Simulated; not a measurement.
# WO (quintet): PBE, r2SCAN, PBE0, B3LYP, wB97M-V, B2PLYP over vertical spin and charge gaps, def2-TZVPP

Aim: run WO (quintet) with these functionals over vertical spin and charge gaps, and hold them against the top wave-function level at the same points.

Program: an electronic-structure code, Gaussian basis. Level of theory: def2-TZVPP, all electrons in the functionals, frozen cores in the correlation of double hybrids and RPA. These are calculated values, not measurements.

To be run: PBE, r2SCAN, PBE0, B3LYP, wB97M-V, B2PLYP, at charge 0, quintet; charge 0, triplet; charge 0, septet; charge 1, quartet; charge 1, sextet.

5 further runs of the same task are left out: 5 set aside as unsound or not needed.

### Step 1. What is computed

The geometry is a PBE0/def2-TZVP stationary point (not a proven minimum). No spin-orbit coupling is included. Elements past krypton take def2 core potentials.

2 atoms, charge 0, spin multiplicity 5.

Atoms are counted from 1 here; the program's logs count them from 0.

Bond lengths: W1–O2 1.703 Å.

No dispersion term is added; wB97M-V holds VV10 nonlocal correlation. B3LYP takes the VWN-RPA correlation.

The geometry shown and the zero of energy belong to the point charge 0, quintet. The yardstick, UCCSD(T), and other wave-function levels (R restricted, U unrestricted, valence and pair active spaces) come from earlier runs.

### Step 2. PBE, charge 0, quintet

Input file in.yaml:

```yaml
crystal:
  periodic: [false, false, false]
  atoms:
    - {symbol: W, position_ang: [0.000000, 0.000000, 0.000000]}
    - {symbol: O, position_ang: [0.000000, 0.000000, 1.703200]}
basis:
  gaussian: {orbitals: def2-TZVPP}
magnetization: {spin_polarized: true, initial_magnetization: 4}
hamiltonian: {xc: {name: PBE}}
output: {orbitals: {seedname: orbitals}}
```

The run is started by

```console
dft run in.yaml --threads 1 --pin off --events-out ev --progress --plain --max-ram 4096MiB --backend cpu
```

Output, shortened:

```text
Functional definition: PBE
  name "PBE"
  cite "Perdew, Burke & Ernzerhof, Phys. Rev. Lett. 77, 3865 (1996) doi:10.1103/PhysRevLett.77.3865"
  parent pbe
[...]
486 factors; their error is unknown
[...]
mean field -3870.32474083 eV, -142.2318108253 hartree, gradient 5.6e-6 eV, S^2 6.022500; 8 other end points of the search recorded, 0 dependent functions left out
reference -3870.32477857 eV, -142.2318122120 hartree; 13, 9 occupied and 74, 78 virtual orbitals, 486 factors
Total energy: -3870.32477857 eV, -142.2318122120 hartree
```

Wall time 8 s (1 thread of AMD EPYC 7R13, shared host).

From the report: ⟨S²⟩ of the determinant 6.022 (pure quintet: 6.00).

### Step 3. PBE, charge 0, triplet

in.yaml, as its differences from that of step 2:

```diff
@@ -7,3 +7,3 @@
   gaussian: {orbitals: def2-TZVPP}
-magnetization: {spin_polarized: true, initial_magnetization: 4}
+magnetization: {spin_polarized: true, initial_magnetization: 2}
 hamiltonian: {xc: {name: PBE}}
```

Launched as before.

Output, shortened:

```text
Functional definition: PBE
  name "PBE"
  cite "Perdew, Burke & Ernzerhof, Phys. Rev. Lett. 77, 3865 (1996) doi:10.1103/PhysRevLett.77.3865"
  parent pbe
[...]
486 factors; their error is unknown
[...]
mean field -3870.92528752 eV, -142.2538805089 hartree, gradient 1.5e-5 eV, S^2 2.054547; 10 other end points of the search recorded, 0 dependent functions left out
reference -3870.92532165 eV, -142.2538817634 hartree; 12, 10 occupied and 75, 77 virtual orbitals, 486 factors
Total energy: -3870.92532165 eV, -142.2538817634 hartree
```

Wall time 13 s (1 thread of AMD EPYC 7R13, shared host).

From the report: ⟨S²⟩ of the determinant 2.055 (pure triplet: 2.00).

From charge 0, quintet: -57.9 kJ/mol.

### Step 4. PBE, charge 0, septet

in.yaml, as its differences from that of step 3:

```diff
@@ -7,3 +7,3 @@
   gaussian: {orbitals: def2-TZVPP}
-magnetization: {spin_polarized: true, initial_magnetization: 2}
+magnetization: {spin_polarized: true, initial_magnetization: 6}
 hamiltonian: {xc: {name: PBE}}
```

Launched as before.

Output, shortened:

```text
Functional definition: PBE
  name "PBE"
  cite "Perdew, Burke & Ernzerhof, Phys. Rev. Lett. 77, 3865 (1996) doi:10.1103/PhysRevLett.77.3865"
  parent pbe
[...]
486 factors; their error is unknown
[...]
mean field -3865.49298945 eV, -142.0542472370 hartree, gradient 6.9e-6 eV, S^2 12.003813; 10 other end points of the search recorded, 0 dependent functions left out
reference -3865.49302932 eV, -142.0542487021 hartree; 14, 8 occupied and 73, 79 virtual orbitals, 486 factors
Total energy: -3865.49302932 eV, -142.0542487021 hartree
```

It took 8 s on 1 thread of AMD EPYC 7R13, shared host.

From the report: ⟨S²⟩ of the determinant 12.004 (pure septet: 12.00).

From charge 0, quintet: +466.2 kJ/mol.

### Step 5. PBE, charge 1, quartet

in.yaml, as its differences from that of step 4:

```diff
@@ -7,3 +7,4 @@
   gaussian: {orbitals: def2-TZVPP}
-magnetization: {spin_polarized: true, initial_magnetization: 6}
+total_charge: 1
+magnetization: {spin_polarized: true, initial_magnetization: 3}
 hamiltonian: {xc: {name: PBE}}
```

Same command.

Output, shortened:

```text
Functional definition: PBE
  name "PBE"
  cite "Perdew, Burke & Ernzerhof, Phys. Rev. Lett. 77, 3865 (1996) doi:10.1103/PhysRevLett.77.3865"
  parent pbe
[...]
486 factors; their error is unknown
[...]
mean field -3863.20057442 eV, -141.9700025385 hartree, gradient 1.7e-5 eV, S^2 3.791503; 2 other end points of the search recorded, 0 dependent functions left out
reference -3863.20061198 eV, -141.9700039190 hartree; 12, 9 occupied and 75, 78 virtual orbitals, 486 factors
Total energy: -3863.20061198 eV, -141.9700039190 hartree
```

Run time: 3.6 s. Hardware: 1 thread of AMD EPYC 7R13, shared host.

From the report: ⟨S²⟩ of the determinant 3.792 (pure quartet: 3.75).

From charge 0, quintet: +687.4 kJ/mol.

### Step 6. PBE, charge 1, sextet

in.yaml, as its differences from that of step 5:

```diff
@@ -8,3 +8,3 @@
 total_charge: 1
-magnetization: {spin_polarized: true, initial_magnetization: 3}
+magnetization: {spin_polarized: true, initial_magnetization: 5}
 hamiltonian: {xc: {name: PBE}}
```

Launched as before.

Output, shortened:

```text
Functional definition: PBE
  name "PBE"
  cite "Perdew, Burke & Ernzerhof, Phys. Rev. Lett. 77, 3865 (1996) doi:10.1103/PhysRevLett.77.3865"
  parent pbe
[...]
486 factors; their error is unknown
[...]
mean field -3858.46949273 eV, -141.7961384932 hartree, gradient 1.7e-5 eV, S^2 8.756297; 14 other end points of the search recorded, 0 dependent functions left out
reference -3858.46953202 eV, -141.7961399370 hartree; 13, 8 occupied and 74, 79 virtual orbitals, 486 factors
Total energy: -3858.46953202 eV, -141.7961399370 hartree
```

It took 12 s on 1 thread of AMD EPYC 7R13, shared host.

From the report: ⟨S²⟩ of the determinant 8.756 (pure sextet: 8.75).

From charge 0, quintet: +1143.9 kJ/mol.

### Step 7. r2SCAN, charge 0, quintet

Input file in.yaml:

```yaml
crystal:
  periodic: [false, false, false]
  atoms:
    - {symbol: W, position_ang: [0.000000, 0.000000, 0.000000]}
    - {symbol: O, position_ang: [0.000000, 0.000000, 1.703200]}
basis:
  gaussian: {orbitals: def2-TZVPP}
magnetization: {spin_polarized: true, initial_magnetization: 4}
hamiltonian: {xc: {name: r2SCAN}}
output: {forces: true}
```

Launched as before.

Output, shortened:

```text
Functional definition: r2SCAN
  name "r2SCAN"
  cite "Furness, Kaplan, Ning, Perdew & Sun, J. Phys. Chem. Lett. 11, 8208 (2020) doi:10.1021/acs.jpclett.0c02405"
  cite "Furness, Kaplan, Ning, Perdew & Sun, J. Phys. Chem. Lett. 11, 9248 (2020) doi:10.1021/acs.jpclett.0c03077"
  parent r2scan
[...]
486 factors; their error is unknown
[...]
mean field -3871.43872483 eV, -142.2727489820 hartree, gradient 2.7e-5 eV, S^2 6.035965; 4 other end points of the search recorded, 0 dependent functions left out
[...]
reference -3871.43873985 eV, -142.2727495340 hartree; 13, 9 occupied and 74, 78 virtual orbitals, 486 factors
Total energy: -3871.43873985 eV, -142.2727495340 hartree
Atom 0 at     0.000000     0.000000     0.000000 Å, force    -0.000000    -0.000000    -0.384619 eV/Å
Atom 1 at     0.000000     0.000000     1.703200 Å, force     0.000000     0.000000     0.384619 eV/Å
Dipole moment:    -0.000000    -0.000000    -0.642897 e Å
```

Run time: 11 s. Hardware: 1 thread of AMD EPYC 7R13, shared host.

From the report: ⟨S²⟩ of the determinant 6.036 (pure quintet: 6.00).

### Step 8. r2SCAN, charge 0, triplet

in.yaml, as its differences from that of step 7:

```diff
@@ -7,4 +7,3 @@
   gaussian: {orbitals: def2-TZVPP}
-magnetization: {spin_polarized: true, initial_magnetization: 4}
+magnetization: {spin_polarized: true, initial_magnetization: 2}
 hamiltonian: {xc: {name: r2SCAN}}
-output: {forces: true}
```

The command is unchanged.

Output, shortened:

```text
Functional definition: r2SCAN
  name "r2SCAN"
  cite "Furness, Kaplan, Ning, Perdew & Sun, J. Phys. Chem. Lett. 11, 8208 (2020) doi:10.1021/acs.jpclett.0c02405"
  cite "Furness, Kaplan, Ning, Perdew & Sun, J. Phys. Chem. Lett. 11, 9248 (2020) doi:10.1021/acs.jpclett.0c03077"
  parent r2scan
[...]
486 factors; their error is unknown
[...]
mean field -3871.60522307 eV, -142.2788676797 hartree, gradient 1.1e-5 eV, S^2 2.168626; 10 other end points of the search recorded, 0 dependent functions left out
reference -3871.60524283 eV, -142.2788684058 hartree; 12, 10 occupied and 75, 77 virtual orbitals, 486 factors
Total energy: -3871.60524283 eV, -142.2788684058 hartree
```

It took 29 s on 1 thread of AMD EPYC 7R13, shared host.

From the report: ⟨S²⟩ of the determinant 2.169 (pure triplet: 2.00).

From charge 0, quintet: -16.1 kJ/mol.

### Step 9. r2SCAN, charge 0, septet

in.yaml, as its differences from that of step 8:

```diff
@@ -7,3 +7,4 @@
   gaussian: {orbitals: def2-TZVPP}
-magnetization: {spin_polarized: true, initial_magnetization: 2}
+magnetization: {spin_polarized: true, initial_magnetization: 6}
 hamiltonian: {xc: {name: r2SCAN}}
+output: {forces: true}
```

Same command.

Output, shortened:

```text
Functional definition: r2SCAN
  name "r2SCAN"
  cite "Furness, Kaplan, Ning, Perdew & Sun, J. Phys. Chem. Lett. 11, 8208 (2020) doi:10.1021/acs.jpclett.0c02405"
  cite "Furness, Kaplan, Ning, Perdew & Sun, J. Phys. Chem. Lett. 11, 9248 (2020) doi:10.1021/acs.jpclett.0c03077"
  parent r2scan
[...]
486 factors; their error is unknown
[...]
mean field -3867.04918984 eV, -142.1114365465 hartree, gradient 3.7e-6 eV, S^2 12.007094; 2 other end points of the search recorded, 0 dependent functions left out
[...]
reference -3867.04920599 eV, -142.1114371402 hartree; 14, 8 occupied and 73, 79 virtual orbitals, 486 factors
Total energy: -3867.04920599 eV, -142.1114371402 hartree
Atom 0 at     0.000000     0.000000     0.000000 Å, force    -0.000000    -0.000000   -12.712511 eV/Å
Atom 1 at     0.000000     0.000000     1.703200 Å, force     0.000000     0.000000    12.712511 eV/Å
Dipole moment:    -0.000000    -0.000000    -0.113039 e Å
```

Wall time 10 s (1 thread of AMD EPYC 7R13, shared host).

From the report: ⟨S²⟩ of the determinant 12.007 (pure septet: 12.00).

From charge 0, quintet: +423.5 kJ/mol.

### Step 10. r2SCAN, charge 1, quartet

in.yaml, as its differences from that of step 9:

```diff
@@ -7,4 +7,4 @@
   gaussian: {orbitals: def2-TZVPP}
-magnetization: {spin_polarized: true, initial_magnetization: 6}
+total_charge: 1
+magnetization: {spin_polarized: true, initial_magnetization: 3}
 hamiltonian: {xc: {name: r2SCAN}}
-output: {forces: true}
```

Same command.

Output, shortened:

```text
Functional definition: r2SCAN
  name "r2SCAN"
  cite "Furness, Kaplan, Ning, Perdew & Sun, J. Phys. Chem. Lett. 11, 8208 (2020) doi:10.1021/acs.jpclett.0c02405"
  cite "Furness, Kaplan, Ning, Perdew & Sun, J. Phys. Chem. Lett. 11, 9248 (2020) doi:10.1021/acs.jpclett.0c03077"
  parent r2scan
[...]
486 factors; their error is unknown
[...]
mean field -3864.18472172 eV, -142.0061692846 hartree, gradient 1.2e-5 eV, S^2 3.825814; 2 other end points of the search recorded, 0 dependent functions left out
reference -3864.18473469 eV, -142.0061697614 hartree; 12, 9 occupied and 75, 78 virtual orbitals, 486 factors
Total energy: -3864.18473469 eV, -142.0061697614 hartree
```

Wall time 8 s (1 thread of AMD EPYC 7R13, shared host).

From the report: ⟨S²⟩ of the determinant 3.826 (pure quartet: 3.75).

From charge 0, quintet: +699.9 kJ/mol.

### Step 11. r2SCAN, charge 1, sextet

in.yaml, as its differences from that of step 10:

```diff
@@ -8,3 +8,4 @@
 total_charge: 1
-magnetization: {spin_polarized: true, initial_magnetization: 3}
+magnetization: {spin_polarized: true, initial_magnetization: 5}
 hamiltonian: {xc: {name: r2SCAN}}
+output: {forces: true}
```

Same command.

Output, shortened:

```text
Functional definition: r2SCAN
  name "r2SCAN"
  cite "Furness, Kaplan, Ning, Perdew & Sun, J. Phys. Chem. Lett. 11, 8208 (2020) doi:10.1021/acs.jpclett.0c02405"
  cite "Furness, Kaplan, Ning, Perdew & Sun, J. Phys. Chem. Lett. 11, 9248 (2020) doi:10.1021/acs.jpclett.0c03077"
  parent r2scan
[...]
486 factors; their error is unknown
[...]
mean field -3859.94617745 eV, -141.8504056559 hartree, gradient 3.6e-5 eV, S^2 8.760459; 7 other end points of the search recorded, 0 dependent functions left out
[...]
reference -3859.94619093 eV, -141.8504061512 hartree; 13, 8 occupied and 74, 79 virtual orbitals, 486 factors
Total energy: -3859.94619093 eV, -141.8504061512 hartree
Atom 0 at     0.000000     0.000000     0.000000 Å, force    -0.000000     0.000000    -9.062549 eV/Å
Atom 1 at     0.000000     0.000000     1.703200 Å, force     0.000000    -0.000000     9.062549 eV/Å
Dipole moment:    -0.000000    -0.000000    -0.353047 e Å
```

It took 17 s on 1 thread of AMD EPYC 7R13, shared host.

From the report: ⟨S²⟩ of the determinant 8.760 (pure sextet: 8.75).

From charge 0, quintet: +1108.9 kJ/mol.

### Step 12. PBE0, charge 0, quintet

Input file in.yaml:

```yaml
crystal:
  periodic: [false, false, false]
  atoms:
    - {symbol: W, position_ang: [0.000000, 0.000000, 0.000000]}
    - {symbol: O, position_ang: [0.000000, 0.000000, 1.703200]}
basis:
  gaussian: {orbitals: def2-TZVPP}
magnetization: {spin_polarized: true, initial_magnetization: 4}
hamiltonian: {xc: {name: PBE0}}
output: {forces: true, orbitals: {seedname: orbitals}}
```

Same command.

Output, shortened:

```text
Functional definition: PBE0
  name "PBE0"
  cite "Adamo & Barone, J. Chem. Phys. 110, 6158 (1999) doi:10.1063/1.478522"
  cite "Perdew, Burke & Ernzerhof, Phys. Rev. Lett. 77, 3865 (1996) doi:10.1103/PhysRevLett.77.3865"
  parent pbe
[...]
551 factors; their error is unknown
[...]
mean field -3868.74923580 eV, -142.1739120832 hartree, gradient 5.6e-5 eV, S^2 6.031656; 1 other end points of the search recorded, 0 dependent functions left out
[...]
reference -3868.74926396 eV, -142.1739131182 hartree; 13, 9 occupied and 74, 78 virtual orbitals, 551 factors
Total energy: -3868.74926396 eV, -142.1739131182 hartree
Atom 0 at     0.000000     0.000000     0.000000 Å, force    -0.000000     0.000000     0.173242 eV/Å
Atom 1 at     0.000000     0.000000     1.703200 Å, force     0.000000    -0.000000    -0.173242 eV/Å
Dipole moment:    -0.000000    -0.000000    -0.681288 e Å
```

Run time: 2.6 s. Hardware: 1 thread of AMD EPYC 7R13, shared host.

From the report: ⟨S²⟩ of the determinant 6.032 (pure quintet: 6.00).

### Step 13. PBE0, charge 0, triplet

Input file in.yaml:

```yaml
crystal:
  periodic: [false, false, false]
  atoms:
    - {symbol: W, position_ang: [0.000000, 0.000000, 0.000000]}
    - {symbol: O, position_ang: [0.000000, 0.000000, 1.703200]}
basis:
  gaussian: {orbitals: def2-TZVPP}
magnetization: {spin_polarized: true, initial_magnetization: 2}
hamiltonian: {xc: {name: PBE0}}
output: {orbitals: {seedname: orbitals}}
```

Launched as before.

Output, shortened:

```text
Functional definition: PBE0
  name "PBE0"
  cite "Adamo & Barone, J. Chem. Phys. 110, 6158 (1999) doi:10.1063/1.478522"
  cite "Perdew, Burke & Ernzerhof, Phys. Rev. Lett. 77, 3865 (1996) doi:10.1103/PhysRevLett.77.3865"
  parent pbe
[...]
551 factors; their error is unknown
[...]
mean field -3869.13205418 eV, -142.1879803993 hartree, gradient 1.2e-5 eV, S^2 2.092198; 2 other end points of the search recorded, 0 dependent functions left out
reference -3869.13208035 eV, -142.1879813608 hartree; 12, 10 occupied and 75, 77 virtual orbitals, 551 factors
Total energy: -3869.13208035 eV, -142.1879813608 hartree
```

Run time: 3 s. Hardware: 1 thread of AMD EPYC 7R13, shared host.

From the report: ⟨S²⟩ of the determinant 2.092 (pure triplet: 2.00).

From charge 0, quintet: -36.9 kJ/mol.

### Step 14. PBE0, charge 0, septet

Input file in.yaml:

```yaml
crystal:
  periodic: [false, false, false]
  atoms:
    - {symbol: W, position_ang: [0.000000, 0.000000, 0.000000]}
    - {symbol: O, position_ang: [0.000000, 0.000000, 1.703200]}
basis:
  gaussian: {orbitals: def2-TZVPP}
magnetization: {spin_polarized: true, initial_magnetization: 6}
hamiltonian: {xc: {name: PBE0}}
output: {forces: true, orbitals: {seedname: orbitals}}
```

The command is unchanged.

Output, shortened:

```text
Functional definition: PBE0
  name "PBE0"
  cite "Adamo & Barone, J. Chem. Phys. 110, 6158 (1999) doi:10.1063/1.478522"
  cite "Perdew, Burke & Ernzerhof, Phys. Rev. Lett. 77, 3865 (1996) doi:10.1103/PhysRevLett.77.3865"
  parent pbe
[...]
551 factors; their error is unknown
[...]
mean field -3864.45520546 eV, -142.0161093790 hartree, gradient 1.9e-5 eV, S^2 12.004932; 3 other end points of the search recorded, 0 dependent functions left out
[...]
reference -3864.45523540 eV, -142.0161104791 hartree; 14, 8 occupied and 73, 79 virtual orbitals, 551 factors
Total energy: -3864.45523540 eV, -142.0161104791 hartree
Atom 0 at     0.000000     0.000000     0.000000 Å, force    -0.000000     0.000000   -12.479362 eV/Å
Atom 1 at     0.000000     0.000000     1.703200 Å, force     0.000000    -0.000000    12.479362 eV/Å
Dipole moment:    -0.000000    -0.000000    -0.153796 e Å
```

Run time: 4.3 s. Hardware: 1 thread of AMD EPYC 7R13, shared host.

From the report: ⟨S²⟩ of the determinant 12.005 (pure septet: 12.00).

From charge 0, quintet: +414.3 kJ/mol.

### Step 15. PBE0, charge 1, quartet

Input file in.yaml:

```yaml
crystal:
  periodic: [false, false, false]
  atoms:
    - {symbol: W, position_ang: [0.000000, 0.000000, 0.000000]}
    - {symbol: O, position_ang: [0.000000, 0.000000, 1.703200]}
basis:
  gaussian: {orbitals: def2-TZVPP}
total_charge: 1
magnetization: {spin_polarized: true, initial_magnetization: 3}
hamiltonian: {xc: {name: PBE0}}
output: {orbitals: {seedname: orbitals}}
```

Launched as before.

Output, shortened:

```text
Functional definition: PBE0
  name "PBE0"
  cite "Adamo & Barone, J. Chem. Phys. 110, 6158 (1999) doi:10.1063/1.478522"
  cite "Perdew, Burke & Ernzerhof, Phys. Rev. Lett. 77, 3865 (1996) doi:10.1103/PhysRevLett.77.3865"
  parent pbe
[...]
551 factors; their error is unknown
[...]
mean field -3861.49044058 eV, -141.9071562791 hartree, gradient 3.3e-5 eV, S^2 3.821507; 0 other end points of the search recorded, 0 dependent functions left out
reference -3861.49046851 eV, -141.9071573057 hartree; 12, 9 occupied and 75, 78 virtual orbitals, 551 factors
Total energy: -3861.49046851 eV, -141.9071573057 hartree
```

Run time: 1.8 s. Hardware: 1 thread of AMD EPYC 7R13, shared host.

From the report: ⟨S²⟩ of the determinant 3.822 (pure quartet: 3.75).

From charge 0, quintet: +700.4 kJ/mol.

The fields below are evaluated on a grid from the run's orbitals.

Frontier orbitals at PBE0/def2-TZVPP (alpha spin), with the share of their density that lies nearest to each atom:

```
orbital  energy (eV)           lies on
 HOMO-1       -14.53           W1 97 %
   HOMO       -13.94  W1 90 %; O2 10 %
   LUMO        -9.76  W1 72 %; O2 28 %
```

ELF in a plane through or near 2 of the atoms.

Values, 10 rows by 14 columns:
```
0.00 0.00 0.00 0.01 0.03 0.04 0.02 0.01 0.00 0.00 0.00 0.00 0.00 0.00
0.00 0.00 0.02 0.10 0.23 0.25 0.13 0.05 0.02 0.01 0.00 0.00 0.00 0.00
0.00 0.01 0.06 0.15 0.30 0.34 0.19 0.11 0.13 0.12 0.06 0.01 0.00 0.00
0.00 0.01 0.04 0.07 0.26 0.49 0.25 0.25 0.62 0.61 0.42 0.15 0.01 0.00
0.00 0.02 0.05 0.19 0.76 0.68 0.69 0.40 0.74 0.79 0.80 0.42 0.03 0.00
0.00 0.03 0.07 0.32 0.84 0.03 0.75 0.43 0.49 0.35 0.85 0.49 0.03 0.00
0.00 0.02 0.04 0.08 0.47 0.75 0.46 0.34 0.79 0.81 0.65 0.29 0.02 0.00
0.00 0.01 0.06 0.11 0.26 0.37 0.20 0.17 0.34 0.33 0.19 0.05 0.00 0.00
0.00 0.00 0.05 0.14 0.30 0.33 0.18 0.09 0.07 0.06 0.03 0.01 0.00 0.00
0.00 0.00 0.00 0.03 0.11 0.13 0.07 0.02 0.00 0.00 0.00 0.00 0.00 0.00
```
The map spans 6.9 Å across and 5.2 Å up, centred on the molecule. Atoms in the plane (x, y in Å): W1 (-0.9, 0.0), O2 (0.9, 0.0).

log10 of the density (e/Å³) in the same plane.

Ten even steps from '0' (-4.0) to '9' (1.2):
```
0000111222222221110000000000
0001122333333322211100000000
0011233344444333322211100000
0112333445554444433322110000
0112344455555544444332210000
1123344566666555555443321000
1223445667776666666554321000
1223455678887777777665432100
1223456789998878888765532100
1233466788679888999875542110
1233466788679888999875542110
1223456789898878888765532100
1223455678888777777765432100
1223445667777666666654321000
1123344566666555555443321000
0112334455555544444332210000
0112334445554444433322110000
0011233344444333322211100000
0001122233333322211100000000
0000111222222211100000000000
```
The map spans 6.9 Å across and 5.2 Å up, centred on the molecule. Atoms in the plane (x, y in Å): W1 (-0.9, 0.0), O2 (0.9, 0.0).

On the surface of density 0.002 e/bohr³ the electrostatic potential runs from 3.67 V near O2 to 11.04 V near W1.

The spin density lies nearest to W1 86 %; O2 14 % (beta excess).

### Step 16. PBE0, charge 1, sextet

in.yaml, as its differences from that of step 15:

```diff
@@ -8,4 +8,4 @@
 total_charge: 1
-magnetization: {spin_polarized: true, initial_magnetization: 3}
+magnetization: {spin_polarized: true, initial_magnetization: 5}
 hamiltonian: {xc: {name: PBE0}}
-output: {orbitals: {seedname: orbitals}}
+output: {forces: true, orbitals: {seedname: orbitals}}
```

The command is unchanged.

Output, shortened:

```text
Functional definition: PBE0
  name "PBE0"
  cite "Adamo & Barone, J. Chem. Phys. 110, 6158 (1999) doi:10.1063/1.478522"
  cite "Perdew, Burke & Ernzerhof, Phys. Rev. Lett. 77, 3865 (1996) doi:10.1103/PhysRevLett.77.3865"
  parent pbe
[...]
551 factors; their error is unknown
[...]
mean field -3857.37827376 eV, -141.7560369358 hartree, gradient 4.3e-5 eV, S^2 8.757224; 5 other end points of the search recorded, 0 dependent functions left out
[...]
reference -3857.37830295 eV, -141.7560380086 hartree; 13, 8 occupied and 74, 79 virtual orbitals, 551 factors
Total energy: -3857.37830295 eV, -141.7560380086 hartree
Atom 0 at     0.000000     0.000000     0.000000 Å, force    -0.000000     0.000000    -8.669009 eV/Å
Atom 1 at     0.000000     0.000000     1.703200 Å, force     0.000000    -0.000000     8.669009 eV/Å
Dipole moment:    -0.000000    -0.000000    -0.392208 e Å
```

Run time: 9.5 s. Hardware: 1 thread of AMD EPYC 7R13, shared host.

From the report: ⟨S²⟩ of the determinant 8.757 (pure sextet: 8.75).

From charge 0, quintet: +1097.1 kJ/mol.

(Continued in part 2 of 3.)
